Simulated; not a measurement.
# V on a Sn site in SnO2 (Cassiterite), part 2 of 3

A defect calculation: V on a Sn site in SnO2 (Cassiterite), supercell of 48 sites, in the charges +1, 0.

DFT PBE, scalar-relativistic, plane waves, PAW. The steps go on from the part before.

### 7 Charge 0, second spin start

From the relaxed positions the run starts again with a total moment of 3 μB; the lower of the two states is kept.

input.yaml reads:

```yaml
crystal:
  lattice:
    - [-4.8274195328, -4.8274195328, 6.4761384858]
    - [-4.8274195328, 4.8274195328, -6.4761384858]
    - [4.8274195328, -4.8274195328, -6.4761384858]
  atoms:
    - { symbol: V, position: [0.5002092615, 0.0005280626, 0.500394936], spin: 3.0 }
    - { symbol: Sn, position: [0.5003088759, 0.7526193239, 0.2524923161] }
    - { symbol: Sn, position: [0.5003201025, 0.5005660467, 0.0004644898] }
    - { symbol: Sn, position: [0.5003080961, 0.2485218943, 0.7484039255] }
    - { symbol: Sn, position: [0.0003280155, 0.0005961629, 0.0004502254] }
    - { symbol: Sn, position: [0.0003335668, 0.7505909737, 0.7504581683] }
    - { symbol: Sn, position: [0.0003378858, 0.5005984265, 0.5004594536] }
    - { symbol: Sn, position: [0.0003429686, 0.2506024255, 0.2504580703] }
    - { symbol: Sn, position: [-0.0057118998, 0.3720319098, 0.8718886902] }
    - { symbol: Sn, position: [-0.0057145851, 0.1231110837, 0.6229704777] }
    - { symbol: Sn, position: [0.0063274194, 0.878074215, 0.3779289231] }
    - { symbol: Sn, position: [0.006309901, 0.6291044232, 0.1289601006] }
    - { symbol: Sn, position: [0.5003287189, 0.373092296, 0.3764647085] }
    - { symbol: Sn, position: [0.5003356432, 0.1245839372, 0.127951441] }
    - { symbol: Sn, position: [0.5003317727, 0.876578781, 0.872997289] }
    - { symbol: Sn, position: [0.5003401263, 0.6280557447, 0.6244716224] }
    - { symbol: O, position: [0.18782831, 0.3443237587, 0.8442144022] }
    - { symbol: O, position: [0.1934349432, 0.0979930389, 0.5978525719] }
    - { symbol: O, position: [0.2108888826, 0.8558787865, 0.35571668] }
    - { symbol: O, position: [0.1934306486, 0.5963045063, 0.0961533154] }
    - { symbol: O, position: [0.6946121537, 0.3498387943, 0.3454926317] }
    - { symbol: O, position: [0.693194081, 0.0970251336, 0.0968864878] }
    - { symbol: O, position: [0.6946112384, 0.8456226651, 0.8497080247] }
    - { symbol: O, position: [0.6931923169, 0.5969915137, 0.5969009103] }
    - { symbol: O, position: [-0.0037397209, 0.5266614856, 0.7200837109] }
    - { symbol: O, position: [-0.0037402351, 0.276892924, 0.4703127918] }
    - { symbol: O, position: [0.0044340133, 0.0307390166, 0.2241780929] }
    - { symbol: O, position: [0.0044179793, 0.780964562, 0.974407351] }
    - { symbol: O, position: [0.5003363707, 0.5291685183, 0.2228235186] }
    - { symbol: O, position: [0.5003405313, 0.2782296581, 0.9718871414] }
    - { symbol: O, position: [0.5002823781, 0.024980029, 0.7109356674] }
    - { symbol: O, position: [0.500318861, 0.7900763774, 0.4760309502] }
    - { symbol: O, position: [0.8071814763, 0.4048545165, 0.9047066773] }
    - { symbol: O, position: [0.7897966073, 0.1453321489, 0.6451890437] }
    - { symbol: O, position: [0.807190203, 0.9031940437, 0.4030424574] }
    - { symbol: O, position: [0.8128415124, 0.6568395893, 0.1567233947] }
    - { symbol: O, position: [0.3074882694, 0.4041630806, 0.4040373723] }
    - { symbol: O, position: [0.3060595238, 0.1555568739, 0.1512166477] }
    - { symbol: O, position: [0.3074875457, 0.9041629222, 0.9040545519] }
    - { symbol: O, position: [0.3060652272, 0.6513470688, 0.6554319282] }
    - { symbol: O, position: [-0.0037493441, 0.2202240937, 0.0265191726] }
    - { symbol: O, position: [-0.0037794824, 0.9704304319, 0.7767304405] }
    - { symbol: O, position: [0.0044593577, 0.7243364864, 0.5306126584] }
    - { symbol: O, position: [0.0044367497, 0.4745556428, 0.2808308251] }
    - { symbol: O, position: [0.5002991608, 0.2110668121, 0.5248598326] }
    - { symbol: O, position: [0.5003147, 0.9761643503, 0.2899568502] }
    - { symbol: O, position: [0.5003362172, 0.7229357622, 0.0290505185] }
    - { symbol: O, position: [0.5003441508, 0.4720020027, 0.7781193978] }
  host:
    lattice:
      - [4.8274195328, 0.0, 0.0]
      - [0.0, 4.8274195328, 0.0]
      - [0.0, 0.0, 3.2380692429]
    atoms:
      - { symbol: Sn, position: [0.0, 0.0, 0.0] }
      - { symbol: Sn, position: [0.5, 0.5, 0.5] }
      - { symbol: O, position: [0.30654427, 0.30654427, 0.0] }
      - { symbol: O, position: [0.19345573, 0.80654427, 0.5] }
      - { symbol: O, position: [0.69345573, 0.69345573, 0.0] }
      - { symbol: O, position: [0.80654427, 0.19345573, 0.5] }
basis:
  ecutwfc: 420
  xc_grid: 2
kpoints:
  mp_grid: { grid: [2, 2, 2], shift: [0.5, 0.5, 0.5] }
hamiltonian:
  xc: pbe
scf:
  occupations: { method: gaussian, width: 0.01 }
output:
  forces: true
  stress: false
  eigenvalues: true
  populations: true
  charged_corrections:
    defect_position: [0.5, 0.0, 0.5]
    epsilon: [[14.0234, 0.0, 0.0], [0.0, 14.0234, 0.0], [0.0, 0.0, 10.9]]
  write_density: true
  write_potential: true
  elf: true
  volumetric_format: npy
magnetization:
  spin_polarized: true
relax:
  adjacent_minimum: "off"
  f_tol: 0.025
  max_steps: 60
```

Run with:

```bash
> dft run input.yaml --threads 8 --pin off --max-ram 22528MiB --backend cpu --events-out ev --progress --plain --runs-dir out
```

The log of the run (excerpt; [...] marks lines left out):

```text
Warning: RAYON_NUM_THREADS=8 ignored (pool sized by the plan → 8); use --threads N
[...]
Pseudopotentials: kind: paw
Pseudopotential: V, paw, valence charge 13, recommended cutoff 420 eV (normal), V.paw
Pseudopotential: Sn, paw, valence charge 14, recommended cutoff 420 eV (normal), Sn.paw
Pseudopotential: O, paw, valence charge 6, recommended cutoff 420 eV (normal), O.paw
Functional definition: PBE
[...]
Crystal: 48 atoms, lattice volume = 603.679 Å³
[...]
relax step   2: F+E_penalty+E_count = -111433.61700567 eV  Δ(F+E_penalty+E_count) = -4.034e-6 eV  max|allowed force component| = 1.166e-2 eV/Å  Δτ_max = 0.0000 Å  (4 SCF iters, accepted)
SCF converged after 4 iterations
Magnetization: 1.0000 μB (208.0000 up, 207.0000 down)
Absolute magnetization: 1.2812 μB (∫|ρ↑−ρ↓|, with the PAW one-centre terms)
Spin contamination: 0.0101 ħ² per cell (⟨S²⟩ above its minimum at these occupations)
```

### 8 The output, continued: V on a Sn site (a), charge +0, atoms relaxed at the host's cell, started again with a moment of 3 muB

Output, continued (excerpt; [...] marks lines left out):

```text
[...]
Free energy (F): -111433.617006 eV
[...]
E sigma→0 (E₀):  -111433.617006 eV
Fermi energy:    10.014457 eV
[...]
--- Forces (eV/Å), atoms counted from 1 ---
  atom   1  V     -0.00115519    -0.00290432     0.00015711
  atom   2  Sn     0.00030272    -0.00083746    -0.00468954
  atom   3  Sn    -0.00032320     0.00026714    -0.00043683
  atom   4  Sn     0.00002014    -0.00038347     0.00371816
  atom   5  Sn    -0.00008842    -0.00053495     0.00019458
  atom   6  Sn    -0.00058164    -0.00031695    -0.00032258
  atom   7  Sn    -0.00067029     0.00030598     0.00048277
  atom   8  Sn     0.00034756    -0.00011728    -0.00016510
[...]
--- Band table (eV; the first three rows and the last of 8) ---
[...]
```

### 9 The output, continued: V on a Sn site (a), charge +0, atoms relaxed at the host's cell, started again with a moment of 3 muB

Output, continued (excerpt; [...] marks lines left out):

```text
[...]
--- Relaxed structure (2 steps of the walk, 2 accepted, 0 SCFs on fresh bases) ---
  F+E_penalty+E_count = -111433.61700567 eV   max|allowed force component| = 1.166e-2 eV/Å
  atoms:
    - { symbol: V, position: [0.5002092615000001, 0.000528062600000002, 0.5003949360000001] }
    - { symbol: Sn, position: [0.5003088759000001, 0.7526193239000001, 0.2524923161] }
[...]
    35      O      6.7898    -0.0009
    36      O      6.7923     0.0011
    37      O      6.7929     0.0005
    38      O      6.7923     0.0011
    39      O      6.7929     0.0005
    40      O      6.7937    -0.0002
    41      O      6.7937    -0.0002
    42      O      6.7937    -0.0002
    43      O      6.7937    -0.0002
    44      O      6.7451    -0.0211
    45      O      6.7451    -0.0211
    46      O      6.7913     0.0016
    47      O      6.7913     0.0016
  spilling = 0.004796 (of n_electrons = 415.000000)
```

Run time: 77 s. Hardware: 8 threads of Intel Xeon Platinum 8259CL at 2.50GHz (Skylake/Cascade Lake), shared host; peak memory 5.6 GiB.

Step by step:

```csv
step,energy from step 1 (eV/cell),largest force component (eV/Å)
1,0.0000,0.0121
2,0.0000,0.0117
```

Step 1 is the start. Step 2 solves the same geometry again.

Total moment 1.00 μB. The largest moments inside atomic spheres (μB): V1 (0.80).

The maps below use the cell's axes, with the origin moved to put the defect at the centre.

Density in a lattice plane of the grid's cell (edges 9.41 and 9.41 Å, at 0.500 of the third edge), which holds V and Sn and O.

Ten even steps from ' ' (0.05 e/Å³) to '@' (17.02 e/Å³):
```
--..              ..                ::--..    ..
                --##--                          
                --##--                          
::                ..              ..--..    ..--
::                      ::::      ++@@==    ..--
      ..                ----..    ::--..        
    --##==              ....                    
    --##--                                      
      ..              ::==::    ..--::          
            ::--::    ++@@++    ::--::          
            ::--..    ::--::              ..    
                                        --##--  
                      ....              ==##--  
          ..--::    ..----                ..    
::--..    ==@@++      ::::                      
::--..    ..--..              ..                
                            --##--              
                            --##--              
--::    ..----                ..              ..
@@==    ..--::                      ::--..    ==
```
Columns run along the first of these edges and rows up along the second, over one cell in 24 and 20 even steps from the bottom left corner. Atoms in the plane (fractional): V at (0.50, 0.50), Sn at (0.25, 0.25), Sn at (0.00, 0.00), Sn at (0.75, 0.75), Sn at (0.87, 0.38), Sn at (0.62, 0.13), Sn at (0.38, 0.87), Sn at (0.13, 0.62), O at (0.03, 0.22), O at (0.78, 0.97), O at (0.52, 0.71), O at (0.29, 0.48), O at (0.71, 0.52), O at (0.48, 0.29), O at (0.22, 0.03), O at (0.97, 0.78).

ELF in the same plane.

Ten even steps from '0' (0.00) to '9' (0.83):
```
012378832221100049759521
221012120002100027996112
972000120002111012221169
794000112123776221012595
893111011139989420002596
832222100059659421012378
220002100038997112221112
120002222011221169861000
112223898428882695883000
011128959729793795982111
100038859628882489832221
100015896112211022220002
221112221179983000120002
887321012495695000112223
869520002498993111011139
759521012267732122100049
996112221011120002100027
221169972000120002121012
012495794000112223887321
002596893111011139869520
```
Columns run along the first of these edges and rows up along the second, over one cell in 24 and 20 even steps from the bottom left corner. Atoms in the plane (fractional): V at (0.50, 0.50), Sn at (0.25, 0.25), Sn at (0.00, 0.00), Sn at (0.75, 0.75), Sn at (0.87, 0.38), Sn at (0.62, 0.13), Sn at (0.38, 0.87), Sn at (0.13, 0.62), O at (0.03, 0.22), O at (0.78, 0.97), O at (0.52, 0.71), O at (0.29, 0.48), O at (0.71, 0.52), O at (0.48, 0.29), O at (0.22, 0.03), O at (0.97, 0.78).

Both are smooth fields of the valence electrons: close to the nuclei they are not physical.

Spin density (up less down) in a lattice plane of the grid's cell (edges 9.41 and 9.41 Å, at 0.500 of the third edge), which holds V and Sn and O.

Ten even steps from ' ' (-0.03 e/Å³) to '@' (1.38 e/Å³):
```
                                                
                                                
                                                
                                                
                                                
                                                
                                                
                                                
                    ..**--++..                  
                      ==@@==                    
                    ..++--**..                  
                                                
                                                
                                                
                                                
                                                
                                                
                                                
                                                
                                                
```
Columns run along the first of these edges and rows up along the second, over one cell in 24 and 20 even steps from the bottom left corner. Atoms in the plane (fractional): V at (0.50, 0.50), Sn at (0.25, 0.25), Sn at (0.00, 0.00), Sn at (0.75, 0.75), Sn at (0.87, 0.38), Sn at (0.62, 0.13), Sn at (0.38, 0.87), Sn at (0.13, 0.62), O at (0.03, 0.22), O at (0.78, 0.97), O at (0.52, 0.71), O at (0.29, 0.48), O at (0.71, 0.52), O at (0.48, 0.29), O at (0.22, 0.03), O at (0.97, 0.78).

The highest ELF values outside the cores: 0.87 beside O, off the lines to its neighbours, 0.7 Å from O; 0.84 on the O–V line, 0.6 Å from O; 0.83 in the shell around O, 0.7 Å from O.

Both starts end within 3 meV of each other, with 1.00 and 1.00 μB.

### 10 Relaxing the defect, charge +1

The start is the relaxed geometry of the nearest charge, nudged a little.

input.yaml, as its differences from that of step 7:

```diff
@@ -6,3 +6,3 @@
   atoms:
-    - { symbol: V, position: [0.5002092615, 0.0005280626, 0.500394936], spin: 3.0 }
+    - { symbol: V, position: [0.4984646403, 0.0007182889, 0.4976828264], spin: 2.0 }
     - { symbol: Sn, position: [0.5003088759, 0.7526193239, 0.2524923161] }
@@ -24,3 +24,3 @@
     - { symbol: O, position: [0.1934349432, 0.0979930389, 0.5978525719] }
-    - { symbol: O, position: [0.2108888826, 0.8558787865, 0.35571668] }
+    - { symbol: O, position: [0.21035214, 0.8545503869, 0.3550713699] }
     - { symbol: O, position: [0.1934306486, 0.5963045063, 0.0961533154] }
@@ -36,6 +36,6 @@
     - { symbol: O, position: [0.5003405313, 0.2782296581, 0.9718871414] }
-    - { symbol: O, position: [0.5002823781, 0.024980029, 0.7109356674] }
-    - { symbol: O, position: [0.500318861, 0.7900763774, 0.4760309502] }
+    - { symbol: O, position: [0.499821011, 0.0246578487, 0.7104068309] }
+    - { symbol: O, position: [0.5007629565, 0.7930246586, 0.4784171973] }
     - { symbol: O, position: [0.8071814763, 0.4048545165, 0.9047066773] }
-    - { symbol: O, position: [0.7897966073, 0.1453321489, 0.6451890437] }
+    - { symbol: O, position: [0.7942384502, 0.1482529674, 0.6494666028] }
     - { symbol: O, position: [0.807190203, 0.9031940437, 0.4030424574] }
@@ -50,4 +50,4 @@
     - { symbol: O, position: [0.0044367497, 0.4745556428, 0.2808308251] }
-    - { symbol: O, position: [0.5002991608, 0.2110668121, 0.5248598326] }
-    - { symbol: O, position: [0.5003147, 0.9761643503, 0.2899568502] }
+    - { symbol: O, position: [0.5004109762, 0.2132911941, 0.5249505021] }
+    - { symbol: O, position: [0.5027548262, 0.9779649124, 0.2936528868] }
     - { symbol: O, position: [0.5003362172, 0.7229357622, 0.0290505185] }
@@ -66,2 +66,3 @@
       - { symbol: O, position: [0.80654427, 0.19345573, 0.5] }
+total_charge: 1
 basis:
@@ -83,6 +84,2 @@
     epsilon: [[14.0234, 0.0, 0.0], [0.0, 14.0234, 0.0], [0.0, 0.0, 10.9]]
-  write_density: true
-  write_potential: true
-  elf: true
-  volumetric_format: npy
 magnetization:
```

Run with:

```bash
> dft run input.yaml --threads 8 --pin off --max-ram 22528MiB --backend cpu --events-out ev --progress --plain --runs-dir out
```

The log of the run (excerpt; [...] marks lines left out):

```text
Warning: RAYON_NUM_THREADS=8 ignored (pool sized by the plan → 8); use --threads N
[...]
[... 5 set-up lines as earlier in the session ...]
[...]
Crystal: 48 atoms, lattice volume = 603.679 Å³
Basis set: ecut = 420 eV, 11809 PW (Γ), exchange–correlation on 128×128×128 points (8 copies of the dense FFT grid, shifted against one another)
[...]
WARN: the starting moments were not kept: the SCF closed with an absolute magnetisation of 1.5e-4 μB, where they sum to 2 μB in size (1 site). That is at most 0.1 of that sum. Measured as dr2_m measures the in/out step, that magnetisation stands 1.9e-9 eV from none, at or under the [...]
relax step   2: F+E_penalty+E_count = -111443.05634230 eV  Δ(F+E_penalty+E_count) = -2.344e-1 eV  max|allowed force component| = 4.083e-1 eV/Å  Δτ_max = 0.0612 Å  (10 SCF iters, dr2 threshold 8.09e-5 eV, accepted)
[...]
spin=Collinear: Resta preconditioning applied to the charge; magnetization (m = ρ↑ − ρ↓) channel mixes plain (no charge-response kernel on spin).
[...]
SCF iter   4: F=—  HF=-111443.087618 eV  |F-HF|=—  |Δ(HF+E_count)|=   1.88e-3  Δρ=1.92e-4 (↑1.91e-4 ↓1.92e-4)  dr2=1.09e-3  dr2_m=2.85e-5  M=0.000 μB ∫|m|=0.001 μB  β_m=0.78  ethr=3.78e-7  ⟨swp⟩=2.0  Hψ=3740  notcnv=0  defer=350
```

(Part 2 of 3 ends here.)
